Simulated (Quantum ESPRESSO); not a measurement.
# InPt (R-3m) in Quantum ESPRESSO: single point with PBE

Aim: the single point of InPt with PBE.

Program: Quantum ESPRESSO 7.5. These are calculated values, not measurements. Logs are shortened: lines on timing, memory, paths and dates and some standing lists are left out, and cuts for length are marked.

## 1. The crystal as given

Symmetry: R-3m, No. 166, trigonal system. Conventional cell: a = 3.165 Å, b = 3.165 Å, c = 12.986 Å, α = 90.00°, β = 90.00°, γ = 120.00°. Pt (site symmetry -3m) has 6 In at 2.83 Å and 6 Pt at 3.16 Å as nearest neighbours. In (site symmetry -3m) is surrounded by 6 Pt at 2.83 Å and 6 In at 3.16 Å.

The cell comes from a database or a generator and needn't be the stable form of this composition.

## 2. Single point, PBE

File run.py:

```python
import numpy as np
from ase.calculators.espresso import Espresso, EspressoProfile
from ase.io import read

atoms = read('POSCAR')

input_data = {
    'control': {'calculation': 'scf', 'prefix': 'pwscf', 'outdir': './tmp', 'tprnfor': True, 'tstress': True, 'disk_io': 'nowf'},
    'system': {'ecutwfc': 55.0, 'ecutrho': 440.0, 'nbnd': 22, 'occupations': 'smearing', 'smearing': 'fd', 'degauss': 0.00367493},
    'electrons': {'conv_thr': 4e-10, 'electron_maxstep': 120, 'mixing_beta': 0.5},
}
pseudopotentials = {'In': 'In.pbe-dn-rrkjus_psl.0.2.2.UPF', 'Pt': 'pt_pbe_v1.4.uspp.F.UPF'}
profile = EspressoProfile(command='pw.x', pseudo_dir='pseudo')
dft = Espresso(profile=profile, input_data=input_data, pseudopotentials=pseudopotentials, kpts=(10, 10, 10), koffset=(0, 0, 0))
atoms.calc = dft

print(f'energy {atoms.get_potential_energy():.8f} eV')
print('forces (eV/A)')
print(np.round(atoms.get_forces(), 6))
print('stress (eV/A^3, Voigt)')
print(np.round(atoms.get_stress(), 8))
print(f'Fermi level {dft.get_fermi_level():.4f} eV')
```

File POSCAR:

```
InPt
1.0
    1.5824430615      0.9136239275      4.3286344515
   -1.5824430615      0.9136239275      4.3286344515
    0.0000000000     -1.8272478551      4.3286344515
Pt In
1 1
Direct
    0.0000000000      0.0000000000      0.0000000000
    0.5000000000      0.5000000000      0.5000000000
```

Potentials or basis: SSSP 1.3 efficiency PBE.

Run with:

```
OMP_NUM_THREADS=1 python run.py
```

What it wrote:

```text
energy -4837.83241083 eV
forces (eV/A)
[[ 0. -0. -0.]
 [-0. -0.  0.]]
stress (eV/A^3, Voigt)
[ 0.00500671  0.00500671 -0.00085205  0.          0.          0.        ]
Fermi level 16.1934 eV
```

espresso.pwi:

```text
&CONTROL
   calculation      = 'scf'
   tstress          = .true.
   tprnfor          = .true.
   outdir           = './tmp'
   prefix           = 'pwscf'
   disk_io          = 'nowf'
   pseudo_dir       = 'pseudo'
/
&SYSTEM
   nbnd             = 22
   ecutwfc          = 55.0
   ecutrho          = 440.0
   occupations      = 'smearing'
   degauss          = 0.00367493
   smearing         = 'fd'
   ntyp             = 2
   nat              = 2
   ibrav            = 0
/
&ELECTRONS
   electron_maxstep = 120
   conv_thr         = 4e-10
   mixing_beta      = 0.5
/
&IONS
/
&CELL
/
&FCP
/
&RISM
/
ATOMIC_SPECIES
Pt 195.084 pt_pbe_v1.4.uspp.F.UPF
In 114.818 In.pbe-dn-rrkjus_psl.0.2.2.UPF

K_POINTS automatic
10 10 10  0 0 0

CELL_PARAMETERS angstrom
1.58244306150000 0.91362392750000 4.32863445150000
-1.58244306150000 0.91362392750000 4.32863445150000
0.00000000000000 -1.82724785510000 4.32863445150000

ATOMIC_POSITIONS angstrom
Pt 0.0000000000 0.0000000000 0.0000000000  
In 0.0000000000 -0.0000000001 6.4929516772
```

espresso.pwo:

```text
This program is part of the open-source Quantum ESPRESSO suite
     for quantum simulation of materials; please cite
         "P. Giannozzi et al., J. Phys.:Condens. Matter 21 395502 (2009);
         "P. Giannozzi et al., J. Phys.:Condens. Matter 29 465901 (2017);
         "P. Giannozzi et al., J. Chem. Phys. 152 154105 (2020);
     in publications or presentations arising from this work. More details at

Warning: card &CELL ignored
Warning: card &FCP ignored
Warning: card &RISM ignored

     file In.pbe-dn-rrkjus_psl.0.2.2.UPF: wavefunction(s)  5S renormalized
     Message from routine setup:
     using ibrav=0 with symmetry is DISCOURAGED, use correct ibrav instead

     G-vector sticks info
     --------------------
     sticks:   dense  smooth     PW     G-vecs:    dense   smooth      PW
     Sum        1745     869    287                39511    13959    2645

     Using Slab Decomposition

     bravais-lattice index     =            0
     lattice parameter (alat)  =       8.8789  a.u.
     unit-cell volume          =     253.3928 (a.u.)^3
     number of atoms/cell      =            2
     number of atomic types    =            2
     number of electrons       =        29.00
     number of Kohn-Sham states=           22
     kinetic-energy cutoff     =      55.0000  Ry
     charge density cutoff     =     440.0000  Ry
     scf convergence threshold =      4.0E-10
     mixing beta               =       0.5000
     number of iterations used =            8  plain     mixing
     Exchange-correlation= PBE
                           (   1   4   3   4   0   0   0)

     celldm(1)=   8.878880  celldm(2)=   0.000000  celldm(3)=   0.000000
     celldm(4)=   0.000000  celldm(5)=   0.000000  celldm(6)=   0.000000

     crystal axes: (cart. coord. in units of alat)
               a(1) = (   0.336797   0.194450   0.921280 )
               a(2) = (  -0.336797   0.194450   0.921280 )
               a(3) = (   0.000000  -0.388900   0.921280 )

     reciprocal axes: (cart. coord. in units 2 pi/alat)
               b(1) = (  1.484572  0.857118  0.361815 )
               b(2) = ( -1.484572  0.857118  0.361815 )
               b(3) = (  0.000000 -1.714236  0.361815 )

     PseudoPot. # 1 for Pt read from file:
     pt_pbe_v1.4.uspp.F.UPF
     Pseudo is Ultrasoft + core correction, Zval = 16.0
     Generated by new atomic code, or converted to UPF format
     Using radial grid of  985 points,  6 beta functions with:
                l(1) =   0
                l(2) =   0
                l(3) =   1
                l(4) =   1
                l(5) =   2
                l(6) =   2
     Q(r) pseudized with  8 coefficients,  rinner =    1.300   1.300   1.300
                                                       1.300   1.300

     PseudoPot. # 2 for In read from file:
     In.pbe-dn-rrkjus_psl.0.2.2.UPF
     Pseudo is Ultrasoft + core correction, Zval = 13.0
     Generated using "atomic" code by A. Dal Corso  v.5.0.99 svn rev. 10869
     Using radial grid of 1241 points,  6 beta functions with:
                l(1) =   0
                l(2) =   0
                l(3) =   1
                l(4) =   1
                l(5) =   2
                l(6) =   2
     Q(r) pseudized with 0 coefficients

     atomic species   valence    mass     pseudopotential
     Pt               16.00   195.08400     Pt( 1.00)
     In               13.00   114.81800     In( 1.00)

     12 Sym. Ops., with inversion, found

   Cartesian axes

     site n.     atom                  positions (alat units)
         1        Pt     tau(   1) = (   0.0000000   0.0000000   0.0000000  )
         2        In     tau(   2) = (   0.0000000  -0.0000000   1.3819198  )

     number of k points=   116  Fermi-Dirac smearing, width (Ry)=  0.0037

     Number of k-points >= 100: set verbosity='high' to print them.

     Dense  grid:    39511 G-vectors     FFT dimensions: (  60,  60,  60)

     Smooth grid:    13959 G-vectors     FFT dimensions: (  45,  45,  45)

     Initial potential from superposition of free atoms

     starting charge      28.4963, renormalised to      29.0000

     negative rho (up, down):  1.857E-01 0.000E+00
     Starting wfcs are   21 randomized atomic wfcs +    1 random wfcs

     Self-consistent Calculation

     iteration #  1     ecut=    55.00 Ry     beta= 0.50
     Davidson diagonalization with overlap
     ethr =  1.00E-02,  avg # of iterations =  4.9

     negative rho (up, down):  1.746E-01 0.000E+00

     total energy              =    -355.27234818 Ry
     estimated scf accuracy    <       0.84130477 Ry

     iteration #  2     ecut=    55.00 Ry     beta= 0.50
     Davidson diagonalization with overlap
     ethr =  2.90E-03,  avg # of iterations =  2.0

     negative rho (up, down):  1.771E-01 0.000E+00

     total energy              =    -355.45265804 Ry
     estimated scf accuracy    <       0.62193503 Ry

     iteration #  3     ecut=    55.00 Ry     beta= 0.50
     Davidson diagonalization with overlap
     ethr =  2.14E-03,  avg # of iterations =  1.7

     negative rho (up, down):  1.761E-01 0.000E+00

     total energy              =    -355.57160922 Ry
     estimated scf accuracy    <       0.00779281 Ry

     iteration #  4     ecut=    55.00 Ry     beta= 0.50
     Davidson diagonalization with overlap
     ethr =  2.69E-05,  avg # of iterations =  4.9

     negative rho (up, down):  1.761E-01 0.000E+00

     total energy              =    -355.57398647 Ry
     estimated scf accuracy    <       0.00060922 Ry

     iteration #  5     ecut=    55.00 Ry     beta= 0.50
     Davidson diagonalization with overlap
     ethr =  2.10E-06,  avg # of iterations =  4.6

     negative rho (up, down):  1.762E-01 0.000E+00

     total energy              =    -355.57414233 Ry
     estimated scf accuracy    <       0.00002758 Ry

     iteration #  6     ecut=    55.00 Ry     beta= 0.50
     Davidson diagonalization with overlap
     ethr =  9.51E-08,  avg # of iterations =  3.7

     negative rho (up, down):  1.762E-01 0.000E+00

     total energy              =    -355.57415425 Ry
     estimated scf accuracy    <       0.00000176 Ry

     iteration #  7     ecut=    55.00 Ry     beta= 0.50
     Davidson diagonalization with overlap
     ethr =  6.07E-09,  avg # of iterations =  3.4

     negative rho (up, down):  1.762E-01 0.000E+00

     total energy              =    -355.57415481 Ry
     estimated scf accuracy    <       0.00000029 Ry

     iteration #  8     ecut=    55.00 Ry     beta= 0.50
     Davidson diagonalization with overlap
     ethr =  1.01E-09,  avg # of iterations =  2.2

     negative rho (up, down):  1.762E-01 0.000E+00

     total energy              =    -355.57415488 Ry
     estimated scf accuracy    <       0.00000007 Ry

     iteration #  9     ecut=    55.00 Ry     beta= 0.50
     Davidson diagonalization with overlap
     ethr =  2.30E-10,  avg # of iterations =  2.1

     negative rho (up, down):  1.762E-01 0.000E+00

     total energy              =    -355.57415490 Ry
     estimated scf accuracy    <          1.4E-09 Ry

     iteration # 10     ecut=    55.00 Ry     beta= 0.50
     Davidson diagonalization with overlap
     ethr =  4.94E-12,  avg # of iterations =  4.4

     negative rho (up, down):  1.762E-01 0.000E+00

     End of self-consistent calculation

     Number of k-points >= 100: set verbosity='high' to print the bands.

     the Fermi energy is    16.1934 ev

!    total energy              =    -355.57415490 Ry
     estimated scf accuracy    <          1.2E-11 Ry
     smearing contrib. (-TS)   =      -0.00055205 Ry
     internal energy E=F+TS    =    -355.57360285 Ry

     The total energy is F=E-TS. E is the sum of the following terms:
     one-electron contribution =     -68.72481360 Ry
     hartree contribution      =      60.06516212 Ry
     xc contribution           =    -104.64484545 Ry
     ewald contribution        =    -242.26910591 Ry

     convergence has been achieved in  10 iterations

     negative rho (up, down):  1.762E-01 0.000E+00

     Forces acting on atoms (cartesian axes, Ry/au):

     atom    1 type  1   force =     0.00000000   -0.00000000   -0.00000000
     atom    2 type  2   force =    -0.00000000   -0.00000000    0.00000000

     Total force =     0.000000     Total SCF correction =     0.000000

     Computing stress (Cartesian axis) and pressure

     negative rho (up, down):  1.762E-01 0.000E+00
          total   stress  (Ry/bohr**3)                   (kbar)     P=       -4.89
  -0.00005453  -0.00000000  -0.00000000           -8.02       -0.00       -0.00
  -0.00000000  -0.00005453  -0.00000000           -0.00       -8.02       -0.00
   0.00000000  -0.00000000   0.00000928            0.00       -0.00        1.36

=------------------------------------------------------------------------------=
   JOB DONE.
=------------------------------------------------------------------------------=
```

Wall time 2.3 min (1 thread of Arm Neoverse V2, shared host); peak memory 0.24 GiB.

Results:

```
Free energy            : -4837.8328 eV
Pressure               : -0.5 GPa
Band gap on the k mesh : none (metal or under the smearing width)
```

Levels at points of the mesh, in eV from the Fermi level:
```tsv
k point	band 12	band 13	band 14	band 15	band 16	band 17	band 18	band 19
(0.00, 0.00, 0.00)	-2.83	-2.00	-2.00	-1.26	3.00	10.40	10.40	11.49
(0.00, 0.00, -0.50)	-3.70	-2.82	-0.96	0.39	3.34	4.70	8.34	8.95
(0.00, -0.50, -0.50)	-2.68	-2.26	-0.94	-0.48	0.84	3.47	5.22	9.95
(-0.50, -0.50, -0.50)	-2.99	-2.99	-2.16	-2.16	10.92	11.75	12.20	12.20
```
